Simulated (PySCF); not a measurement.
# H2Te (hydrogen telluride): B2PLYP/def2-TZVPPD (core potential)

What is the energy change on altering one bond length of H2Te (hydrogen telluride) at B2PLYP/def2-TZVPPD (core potential)? 

The results are computed with PySCF 2.14.0.

2 further runs of the same task are left out: 2 set aside as unsound or not needed.

### Step 1. The structure to begin with

H2Te: 3 atoms, total charge 0, spin state singlet. As SMILES, `[TeH2]`. The shape is that of a PBE0-D4/def2-TZVP optimisation.

Bond lengths: Te1–H2 1.656 Å, Te1–H3 1.656 Å. Angles: H2–Te1–H3 90.4°.

### Step 2. A single-point energy at B2PLYP/def2-TZVPPD (core potential)

The input, input.py:

```python
# [TeH2]
from pyscf import gto, dft, mp

mol = gto.Mole()
mol.atom = '''
Te     1.094151    -0.876833     0.489439
H      0.475644     2.190571     0.502856
H     -1.590394    -1.436381    -1.017240
'''
mol.max_memory = 1860
mol.basis = 'def2-tzvppd'
mol.unit = 'bohr'
mol.spin = 0
mol.ecp = {'Te': 'def2-svp'}
mol.verbose = 3
mol.build()

ks = dft.RKS(mol)
ks.xc = '0.53*HF + 0.47*B88, 0.73*LYP'
ks.conv_tol = 1e-10
ks.grids.level = 5
ks.kernel()
if not ks.converged:
    ks = ks.newton().run(ks.mo_coeff, ks.mo_occ)

pt = mp.MP2(ks, frozen=4).run()
e_final = ks.e_tot + 0.27 * pt.e_corr
print('PT2 part  %.8f' % (0.27 * pt.e_corr))
print('Final energy', e_final)
```

Launch:

```sh
$ OMP_NUM_THREADS=1 python input.py
```

Output:

```text
converged SCF energy = -268.881733971436
E(RMP2) = -269.438843510977  E_corr = -0.557109539540878
E(SCS-RMP2) = -269.386687314087  E_corr = -0.504953342651262
PT2 part  -0.15041958
Final energy -269.0321535471118
```

Wall time 16 s (1 thread of Intel Xeon at 2.50GHz (Skylake/Cascade Lake), shared host); peak memory 0.43 GiB.

### Step 3. The distorted shape, same level

The input, calc.py:

```python
from pyscf import gto, dft, mp

mol = gto.M(
    atom='''
Te       0.742645      -1.275574       0.255450
H        0.251700       1.159200       0.266100
H       -0.677955      -1.571674      -0.541850
''',
    max_memory=1860,
    ecp={'Te': 'def2-svp'},
    verbose=4,
    basis='def2-tzvppd',
    charge=0,
)

mf = dft.RKS(mol, xc='0.53*HF + 0.47*B88, 0.73*LYP')
mf.conv_tol = 1e-10
mf.grids.level = 5
mf.kernel()
if not mf.converged:
    mf = mf.newton().run(mf.mo_coeff, mf.mo_occ)

pt = mp.MP2(mf, frozen=4).run()
etot = mf.e_tot + 0.27 * pt.e_corr
print('PT2 part  %.8f' % (0.27 * pt.e_corr))
print('Final energy', etot)
```

Launch:

```sh
$ OMP_NUM_THREADS=1 python calc.py
```

Output:

```text
PySCF version 2.14.0

[INPUT] num. atoms = 3
[INPUT] num. electrons = 26
[INPUT] charge = 0
[INPUT] spin (= nelec alpha-beta = 2S) = 0
[INPUT] symmetry False subgroup None
[INPUT] Mole.unit = angstrom
[INPUT] Symbol           X                Y                Z      unit          X                Y                Z       unit  Magmom
[INPUT]  1 Te     0.742645000000  -1.275574000000   0.255450000000 AA    1.403395657778  -2.410485511616   0.482730538520 Bohr   0.0
[INPUT]  2 H      0.251700000000   1.159200000000   0.266100000000 AA    0.475644065553   2.190570523596   0.502856121747 Bohr   0.0
[INPUT]  3 H     -0.677955000000  -1.571674000000  -0.541850000000 AA   -1.281149274780  -2.970033417100  -1.023948100596 Bohr   0.0

nuclear repulsion = 12.9603252563302
number of shells = 33
number of NR pGTOs = 139
number of NR cGTOs = 93
basis = def2-tzvppd
ecp = {'Te': 'def2-svp'}

******** <class 'pyscf.dft.rks.RKS'> ********
method = RKS
initial guess = minao
damping factor = 0
level_shift factor = 0
DIIS = <class 'pyscf.scf.diis.CDIIS'>
diis_start_cycle = 1
diis_space = 8
diis_damp = 0
SCF conv_tol = 1e-10
SCF conv_tol_grad = None
SCF max_cycles = 50
direct_scf = True
direct_scf_tol = 1e-13
XC library pyscf.dft.libxc version 7.0.0
    S. Lehtola, C. Steigemann, M. J.T. Oliveira, and M. A.L. Marques.,  SoftwareX 7, 1–5 (2018)
XC functionals = 0.53*HF + 0.47*B88, 0.73*LYP
    A. D. Becke.,  Phys. Rev. A 38, 3098 (1988)
    C. Lee, W. Yang, and R. G. Parr.,  Phys. Rev. B 37, 785 (1988)
    B. Miehlich, A. Savin, H. Stoll, and H. Preuss.,  Chem. Phys. Lett. 157, 200 (1989)
radial grids:
    Treutler-Ahlrichs [JCP 102, 346 (1995); DOI:10.1063/1.469408] (M4) radial grids

becke partition: Becke, JCP 88, 2547 (1988); DOI:10.1063/1.454033
pruning grids: <function nwchem_prune>
grids dens level: 5
symmetrized grids: False
atomic radii adjust function: <function treutler_atomic_radii_adjust>
small_rho_cutoff = 0
Set gradient conv threshold to 1e-05
Initial guess from minao.
tot grids = 93904
init E= -226.506902605752
  HOMO = -0.903154119245311  LUMO = -0.502637505158638  gap/eV = 10.89861
cycle= 1 E= -267.171777598731  delta_E= -40.7  |g|= 2.84  |ddm|= 28.4
  HOMO = 0.00235172851742149  LUMO = 0.0235531956219317  gap/eV = 0.57692
cycle= 2 E= -266.790551405452  delta_E= 0.381  |g|= 2.94  |ddm|= 7.52
  HOMO = -0.292983322769984  LUMO = -0.119960933536581  gap/eV = 4.70818
cycle= 3 E= -268.686774312214  delta_E= -1.9  |g|= 0.476  |ddm|= 3.38
  HOMO = -0.232454327619031  LUMO = -0.131242454992716  gap/eV = 2.75412
cycle= 4 E= -268.733420426595  delta_E= -0.0466  |g|= 0.447  |ddm|= 0.994
  HOMO = -0.264002002121908  LUMO = -0.0990050139177256  gap/eV = 4.48980
cycle= 5 E= -268.796340579107  delta_E= -0.0629  |g|= 0.0708  |ddm|= 0.406
  HOMO = -0.280046466478038  LUMO = -0.0939782075771367  gap/eV = 5.06318
cycle= 6 E= -268.798680534643  delta_E= -0.00234  |g|= 0.013  |ddm|= 0.12
  HOMO = -0.279431586944136  LUMO = -0.0923418193062613  gap/eV = 5.09097
cycle= 7 E= -268.798764988146  delta_E= -8.45e-05  |g|= 0.0045  |ddm|= 0.0243
  HOMO = -0.278812933321968  LUMO = -0.0920488197276388  gap/eV = 5.08211
cycle= 8 E= -268.798769866822  delta_E= -4.88e-06  |g|= 0.00134  |ddm|= 0.00489
  HOMO = -0.278817696129921  LUMO = -0.09193766125256  gap/eV = 5.08526
cycle= 9 E= -268.798770276943  delta_E= -4.1e-07  |g|= 0.000321  |ddm|= 0.00178
  HOMO = -0.278785888353491  LUMO = -0.0919983462599676  gap/eV = 5.08275
cycle= 10 E= -268.798770342029  delta_E= -6.51e-08  |g|= 3.88e-05  |ddm|= 0.000535
  HOMO = -0.278790603625711  LUMO = -0.091995049219725  gap/eV = 5.08297
cycle= 11 E= -268.798770343668  delta_E= -1.64e-09  |g|= 8.37e-06  |ddm|= 0.000107
  HOMO = -0.278791153068405  LUMO = -0.0919945301524114  gap/eV = 5.08300
cycle= 12 E= -268.798770343714  delta_E= -4.61e-11  |g|= 1.79e-06  |ddm|= 1.88e-05
  HOMO = -0.278790799467953  LUMO = -0.0919946506016593  gap/eV = 5.08298
Extra cycle  E= -268.798770343714  delta_E= 6.25e-13  |g|= 1.58e-06  |ddm|= 4.51e-06
converged SCF energy = -268.798770343714

******** <class 'pyscf.mp.mp2.RMP2'> ********
nocc = 9, nmo = 89
frozen orbitals 4
E(RMP2) = -269.371782974385  E_corr = -0.573012630670799
E(SCS-RMP2) = -269.324431049332  E_corr = -0.525660705617812
E_corr(same-spin) = -0.186870520600553
E_corr(oppo-spin) = -0.386142110070246
PT2 part  -0.15471341
Final energy -268.9534837539948
```

It took 17 s on 1 thread of Intel Xeon at 2.50GHz (Skylake/Cascade Lake), shared host; peak memory 0.43 GiB.

### Step 4. Outcome

Level: B2PLYP/def2-TZVPPD (core potential), 4 core orbitals frozen.

| quantity | value |
| --- | --- |
| first shape: total energy | -269.03215 Eh |
| first shape: dipole moment (SCF part) | 0.15 D |
| first shape: HOMO energy (SCF part's orbitals) | -7.41 eV |
| first shape: LUMO energy (SCF part's orbitals) | 0.27 eV |
| first shape: HOMO–LUMO gap (SCF part's orbitals) | 7.68 eV |
| distorted shape: total energy | -268.95348 Eh |
| distorted shape: dipole moment (SCF part) | 0.74 D |
| distorted shape: HOMO energy (SCF part's orbitals) | -7.59 eV |
| distorted shape: LUMO energy (SCF part's orbitals) | -2.50 eV |
| distorted shape: HOMO–LUMO gap (SCF part's orbitals) | 5.08 eV |
| energy change with the Te1–H2 bond stretched from 1.656 to 2.484 Å | 2.141 eV |

In words: With the Te1–H2 bond stretched from 1.656 to 2.484 Å the energy rises by 2.14 eV (207 kJ/mol). The first shape isn't relaxed at this level, so the change isn't measured from a minimum. Mulliken charges (first shape) run from -0.07 on H2 to +0.14 on Te1; in a basis this large or diffuse they mean little.
